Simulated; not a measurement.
# C3H4F4: single points with varied inputs

Aim: run C3H4F4 under a spread of inputs, and see what each costs and gives.

Method: the settings change from run to run; program: unnamed code, Gaussian basis.

## 1. The relaxed structure

An earlier PBE0-D4 in a triple-zeta def2 set relaxation fixed the geometry.

11 atoms, charge 0, spin multiplicity 1.

Atoms are counted from 1 here; the program's logs count them from 0.

Bond lengths: F1–C2 1.355 Å, C2–F3 1.361 Å, C2–C4 1.506 Å, C2–H8 1.094 Å, C4–C5 1.506 Å, C4–H9 1.092 Å, C4–H10 1.092 Å, C5–F6 1.355 Å, C5–F7 1.361 Å, C5–H11 1.094 Å. Angles: F1–C2–F3 107.4°, F1–C2–C4 109.5°, F1–C2–H8 108.2°, F3–C2–C4 109.8°, F3–C2–H8 107.8°, C4–C2–H8 113.9°, C2–C4–C5 112.4°, C2–C4–H9 109.2°, C2–C4–H10 108.6°, C5–C4–H9 108.6°, C5–C4–H10 109.2°, H9–C4–H10 108.8°, C4–C5–F6 109.5°, C4–C5–F7 109.8°, C4–C5–H11 113.9°, F6–C5–F7 107.4°, F6–C5–H11 108.2°, F7–C5–H11 107.8°.

## 2. wB97X/def2-mTZVPP

Set apart from the defaults: multiplicity 3.

The input, in.yaml:

```yaml
crystal:
  periodic: [false, false, false]
  atoms:
    - {symbol: F, position_ang: [-1.825156, -1.086301, 1.132958]}
    - {symbol: C, position_ang: [-0.560276, -0.636183, 0.950903]}
    - {symbol: F, position_ang: [0.263948, -1.718772, 0.974779]}
    - {symbol: C, position_ang: [-0.458652, 0.054411, -0.383343]}
    - {symbol: C, position_ang: [0.926183, 0.580377, -0.653628]}
    - {symbol: F, position_ang: [0.951253, 1.189930, -1.863374]}
    - {symbol: F, position_ang: [1.255835, 1.514632, 0.279328]}
    - {symbol: H, position_ang: [-0.298196, 0.001270, 1.799962]}
    - {symbol: H, position_ang: [-1.159637, 0.891573, -0.409537]}
    - {symbol: H, position_ang: [-0.732004, -0.657757, -1.165007]}
    - {symbol: H, position_ang: [1.702002, -0.190281, -0.642440]}
basis:
  gaussian: {orbitals: def2-mTZVPP}
magnetization: {spin_polarized: true, initial_magnetization: 2}
hamiltonian: {xc: {name: wB97X}}
output: {forces: true}
```

Launch:

```
dft run in.yaml --threads 4 --pin off --events-out ev --progress --plain --max-ram 11315MiB
```

What it wrote, shortened:

```text
Functional definition: wB97X
  name "wB97X"
  cite "Chai & Head-Gordon, J. Chem. Phys. 128, 084106 (2008) doi:10.1063/1.2834918"
  cite "Becke, J. Chem. Phys. 107, 8554 (1997) doi:10.1063/1.475007"
[...]
  # The coefficients of nought are those of the uniform gas.
[...]
      + exact_x_lr(omega)
[...]
      + integral(e_c_pw_opposite_spin*poly(b97_u_opposite, 1, cos1, cos2, cos3, cos4))
1392 factors; their error is unknown
363 factors; integrals over basis functions are off by at most 6.6e-6 eV
[...]
mean field -14036.25180991 eV, -515.8227399010 hartree, gradient 2.0e-5 eV, S^2 2.004911; 4 other end points of the search recorded, 0 dependent functions left out
[...]
reference -14036.25179540 eV, -515.8227393679 hartree; 30, 28 occupied and 143, 145 virtual orbitals, 1392 factors
Total energy: -14036.25179540 eV, -515.8227393679 hartree
Atom 0 at    -1.825156    -1.086301     1.132958 Å, force    -3.732234    -3.775067     0.810324 eV/Å
Atom 1 at    -0.560276    -0.636183     0.950903 Å, force     2.801162     4.842140    -0.517672 eV/Å
Atom 2 at     0.263948    -1.718772     0.974779 Å, force     0.332350    -4.374164     0.438725 eV/Å
Atom 3 at    -0.458652     0.054411    -0.383343 Å, force     0.013099     1.671310    -0.754514 eV/Å
Atom 4 at     0.926183     0.580377    -0.653628 Å, force     0.915137    -0.890783     0.542504 eV/Å
Atom 5 at     0.951253     1.189930    -1.863374 Å, force    -0.141561     0.681762    -0.773191 eV/Å
Atom 6 at     1.255835     1.514632     0.279328 Å, force    -0.093044     0.435061     0.031333 eV/Å
Atom 7 at    -0.298196     0.001270     1.799962 Å, force     0.319641     1.409781     0.230661 eV/Å
Atom 8 at    -1.159637     0.891573    -0.409537 Å, force    -0.150873     0.364804    -0.314330 eV/Å
Atom 9 at    -0.732004    -0.657757    -1.165007 Å, force    -0.147639    -0.306930     0.254160 eV/Å
Atom 10 at     1.702002    -0.190281    -0.642440 Å, force    -0.116037    -0.057915     0.052002 eV/Å
Dipole moment:    -0.157277    -0.153339    -0.034914 e Å
```

Wall time 11 s (4 threads of AMD EPYC 9R45, shared host); peak memory 1.1 GiB.

Largest force 5.618 eV/Å, dipole 1.07 D, ⟨S²⟩ 2.005.

## 3. B97/def2-TZVPP

Edit in.yaml of step 2 so:

```diff
@@ -15,5 +15,3 @@
 basis:
-  gaussian: {orbitals: def2-mTZVPP}
-magnetization: {spin_polarized: true, initial_magnetization: 2}
-hamiltonian: {xc: {name: wB97X}}
-output: {forces: true}
+  gaussian: {orbitals: def2-TZVPP}
+hamiltonian: {xc: {name: B97}}
```

Same command.

What it wrote, shortened:

```text
Functional definition: B97
  name "B97"
  cite "Becke, J. Chem. Phys. 107, 8554 (1997) doi:10.1063/1.475007"
[...]
      + integral(e_c_pw_opposite_spin*poly(b97_u_opposite, cos0, cos1, cos2))
1400 factors; their error is unknown
[...]
mean field -14045.33887072 eV, -516.1566832264 hartree, gradient 1.8e-5 eV, S^2 0.000000; 0 other end points of the search recorded, 0 dependent functions left out
reference -14045.33889081 eV, -516.1566839646 hartree; 29, 29 occupied and 244, 244 virtual orbitals, 1400 factors
Total energy: -14045.33889081 eV, -516.1566839646 hartree
```

Wall time 2 s (4 threads of AMD EPYC 9R45, shared host); peak memory 0.63 GiB.

## 4. LC-wPBE/aug-pcseg-2

Options: multiplicity 3.

Edit in.yaml of step 3 so:

```diff
@@ -15,3 +15,5 @@
 basis:
-  gaussian: {orbitals: def2-TZVPP}
-hamiltonian: {xc: {name: B97}}
+  gaussian: {orbitals: aug-pcseg-2}
+magnetization: {spin_polarized: true, initial_magnetization: 2}
+hamiltonian: {xc: {name: LC-wPBE}}
+output: {forces: true}
```

Launched as before.

What it wrote, shortened:

```text
Functional definition: LC-wPBE
  name "LC-wPBE"
  cite "Vydrov & Scuseria, J. Chem. Phys. 125, 234109 (2006) doi:10.1063/1.2409292"
  cite "Heyd & Scuseria, J. Chem. Phys. 120, 7274 (2004) doi:10.1063/1.1668634"
  cite "Ernzerhof & Perdew, J. Chem. Phys. 109, 3313 (1998) doi:10.1063/1.476928"
  cite "Perdew, Burke & Ernzerhof, Phys. Rev. Lett. 77, 3865 (1996) doi:10.1103/PhysRevLett.77.3865"
  parent pbe
[...]
1640 factors; their error is unknown
882 factors; integrals over basis functions are off by at most 3.5e-5 eV
[...]
mean field -14032.78949409 eV, -515.6955021413 hartree, gradient 7.5e-6 eV, S^2 2.003487; 6 other end points of the search recorded, 0 dependent functions left out
[...]
reference -14032.78949410 eV, -515.6955021418 hartree; 30, 28 occupied and 384, 386 virtual orbitals, 1640 factors
Total energy: -14032.78949410 eV, -515.6955021418 hartree
[...]
Atom 1 at    -0.560276    -0.636183     0.950903 Å, force    -2.180455    -7.364724    -2.726396 eV/Å
Atom 2 at     0.263948    -1.718772     0.974779 Å, force    -0.916853     2.054625     0.441323 eV/Å
Atom 3 at    -0.458652     0.054411    -0.383343 Å, force    -0.077076     1.722601    -1.807949 eV/Å
Atom 4 at     0.926183     0.580377    -0.653628 Å, force     1.254578     0.604288     0.537336 eV/Å
Atom 5 at     0.951253     1.189930    -1.863374 Å, force    -0.452801    -0.320560     0.179080 eV/Å
Atom 6 at     1.255835     1.514632     0.279328 Å, force    -0.213371    -0.410230    -0.296762 eV/Å
Atom 7 at    -0.298196     0.001270     1.799962 Å, force     0.761556     2.605428     3.042809 eV/Å
Atom 8 at    -1.159637     0.891573    -0.409537 Å, force    -0.074759     0.016967     0.281687 eV/Å
Atom 9 at    -0.732004    -0.657757    -1.165007 Å, force    -0.149107    -0.246009     0.267051 eV/Å
Atom 10 at     1.702002    -0.190281    -0.642440 Å, force    -0.064189     0.004139    -0.043530 eV/Å
Dipole moment:     0.024515    -0.655039    -1.652958 e Å
```

It took 29 s on 4 threads of AMD EPYC 9R45, shared host; peak memory 3.2 GiB.

Largest force 8.150 eV/Å, dipole 8.54 D, ⟨S²⟩ 2.003.

## 5. PBE-QIDH/def2-mTZVP

Set apart from the defaults: atoms shaken by 0.08 Å, a point charge of -1.00 e beside it.

The input, in.yaml:

```yaml
crystal:
  periodic: [false, false, false]
  atoms:
    - {symbol: F, position_ang: [-1.780914, -1.223701, 1.081334]}
    - {symbol: C, position_ang: [-0.496836, -0.598882, 1.005115]}
    - {symbol: F, position_ang: [0.359299, -1.787999, 0.973479]}
    - {symbol: C, position_ang: [-0.511257, 0.026097, -0.507660]}
    - {symbol: C, position_ang: [0.780647, 0.452337, -0.698364]}
    - {symbol: F, position_ang: [0.913007, 1.212104, -1.954171]}
    - {symbol: F, position_ang: [1.320612, 1.522438, 0.294321]}
    - {symbol: H, position_ang: [-0.338032, -0.049165, 1.848552]}
    - {symbol: H, position_ang: [-1.191067, 0.882949, -0.337903]}
    - {symbol: H, position_ang: [-0.787777, -0.639495, -1.143668]}
    - {symbol: H, position_ang: [1.769064, -0.078405, -0.647470]}
basis:
  gaussian: {orbitals: def2-mTZVP, point_charges: [{charge: -1.00, position_ang: [5.256, -0.136, -0.242]}]}
hamiltonian: {xc: {name: PBE-QIDH}}
output: {forces: true}
```

Same command.

What it wrote, shortened:

```text
Functional definition: PBE-QIDH
  name "PBE-QIDH"
  cite "Brémond, Sancho-García, Pérez-Jiménez & Adamo, J. Chem. Phys. 141, 031101 (2014) doi:10.1063/1.4890314"
  cite "Perdew, Burke & Ernzerhof, Phys. Rev. Lett. 77, 3865 (1996) doi:10.1103/PhysRevLett.77.3865"
[...]
1264 factors; integrals over basis functions are off by at most 1.0e-3 eV
[...]
mean field -14015.72365748 eV, -515.0683442137 hartree, gradient 5.3e-6 eV, S^2 0.000000; 0 other end points of the search recorded, 0 dependent functions left out
7 core orbitals not correlated: weight in the atoms' cores, before any rotation towards them, 1.000 or more for the frozen orbitals, at most 0.000 for the correlated occupied ones
reference -14015.72366607 eV, -515.0683445294 hartree; 22, 22 occupied and 116, 116 virtual orbitals, 1264 factors
second order -36.91041442 eV of doubles, -0.00000000 eV of singles
[...]
Atom 1 at    -0.496836    -0.598882     1.005115 Å, force    -1.704558    -6.367624    -5.636754 eV/Å
Atom 2 at     0.359299    -1.787999     0.973479 Å, force    -1.362633     3.114726     0.411202 eV/Å
Atom 3 at    -0.511257     0.026097    -0.507660 Å, force    -1.022439     3.457973     9.206001 eV/Å
Atom 4 at     0.780647     0.452337    -0.698364 Å, force     9.215866     6.211980    -2.006612 eV/Å
Atom 5 at     0.913007     1.212104    -1.954171 Å, force    -0.964949    -1.734259     2.283171 eV/Å
Atom 6 at     1.320612     1.522438     0.294321 Å, force    -2.693185    -2.169459    -1.569738 eV/Å
Atom 7 at    -0.338032    -0.049165     1.848552 Å, force     0.730307     1.610737     1.912562 eV/Å
Atom 8 at    -1.191067     0.882949    -0.337903 Å, force     0.273209    -0.436264    -0.897249 eV/Å
Atom 9 at    -0.787777    -0.639495    -1.143668 Å, force    -2.046120    -4.298965    -3.868673 eV/Å
Atom 10 at     1.769064    -0.078405    -0.647470 Å, force    -1.834083    -0.746641    -0.306106 eV/Å
Dipole moment:    -0.042467    -0.084180     0.036154 e Å
```

It took 2.3 s on 4 threads of AMD EPYC 9R45, shared host; peak memory 0.54 GiB.

Largest force 11.294 eV/Å, dipole 0.49 D.

## 6. PBE0/pcseg-2

Options: multiplicity 3, restricted open-shell orbitals, a point charge of 2.00 e beside it.

The input, in.yaml:

```yaml
crystal:
  periodic: [false, false, false]
  atoms:
    - {symbol: F, position_ang: [-1.825156, -1.086301, 1.132958]}
    - {symbol: C, position_ang: [-0.560276, -0.636183, 0.950903]}
    - {symbol: F, position_ang: [0.263948, -1.718772, 0.974779]}
    - {symbol: C, position_ang: [-0.458652, 0.054411, -0.383343]}
    - {symbol: C, position_ang: [0.926183, 0.580377, -0.653628]}
    - {symbol: F, position_ang: [0.951253, 1.189930, -1.863374]}
    - {symbol: F, position_ang: [1.255835, 1.514632, 0.279328]}
    - {symbol: H, position_ang: [-0.298196, 0.001270, 1.799962]}
    - {symbol: H, position_ang: [-1.159637, 0.891573, -0.409537]}
    - {symbol: H, position_ang: [-0.732004, -0.657757, -1.165007]}
    - {symbol: H, position_ang: [1.702002, -0.190281, -0.642440]}
basis:
  gaussian: {orbitals: pcseg-2, point_charges: [{charge: 2.00, position_ang: [4.892, -0.101, -0.821]}]}
magnetization: {spin_polarized: false, initial_magnetization: 2}
hamiltonian: {xc: {name: PBE0}}
output: {forces: true}
```

Launched as before.

What it wrote, shortened:

```text
Functional definition: PBE0
  name "PBE0"
  cite "Adamo & Barone, J. Chem. Phys. 110, 6158 (1999) doi:10.1063/1.478522"
  cite "Perdew, Burke & Ernzerhof, Phys. Rev. Lett. 77, 3865 (1996) doi:10.1103/PhysRevLett.77.3865"
  parent pbe
[...]
1308 factors; their error is unknown
[...]
a density is far from that of the atoms, so the factors are made again for it
1668 factors; integrals over basis functions are off by at most 6.7e-4 eV
mean field -14031.00315558 eV, -515.6298554122 hartree, gradient 2.8e-5 eV, S^2 2.000000; 0 other end points of the search recorded, 0 dependent functions left out
[...]
reference -14031.00318989 eV, -515.6298566728 hartree; 30, 28 occupied and 236, 238 virtual orbitals, 1668 factors
Total energy: -14031.00318989 eV, -515.6298566728 hartree
Atom 0 at    -1.825156    -1.086301     1.132958 Å, force     1.416363     0.966851    -0.687850 eV/Å
Atom 1 at    -0.560276    -0.636183     0.950903 Å, force    -0.106144    -3.694678     1.365077 eV/Å
Atom 2 at     0.263948    -1.718772     0.974779 Å, force    -0.545337     1.329125    -0.074417 eV/Å
Atom 3 at    -0.458652     0.054411    -0.383343 Å, force    -1.611721     0.649453    -1.637792 eV/Å
Atom 4 at     0.926183     0.580377    -0.653628 Å, force     1.800972     1.233928     0.103161 eV/Å
Atom 5 at     0.951253     1.189930    -1.863374 Å, force    -0.407000    -0.955086     1.303931 eV/Å
Atom 6 at     1.255835     1.514632     0.279328 Å, force    -0.120428    -0.983214    -0.765873 eV/Å
Atom 7 at    -0.298196     0.001270     1.799962 Å, force     0.129260     0.659415     0.330415 eV/Å
Atom 8 at    -1.159637     0.891573    -0.409537 Å, force    -0.050162     0.081725    -0.166791 eV/Å
Atom 9 at    -0.732004    -0.657757    -1.165007 Å, force    -0.147755    -0.134177     0.087514 eV/Å
Atom 10 at     1.702002    -0.190281    -0.642440 Å, force     3.146661     1.172916    -0.029454 eV/Å
Dipole moment:    -2.909329     0.278040     0.762202 e Å
```

Run time: 8.5 s. Hardware: 4 threads of AMD EPYC 9R45, shared host; peak memory 1.1 GiB.

Largest force 3.940 eV/Å, dipole 14.51 D.

[end of part 1 of 2]
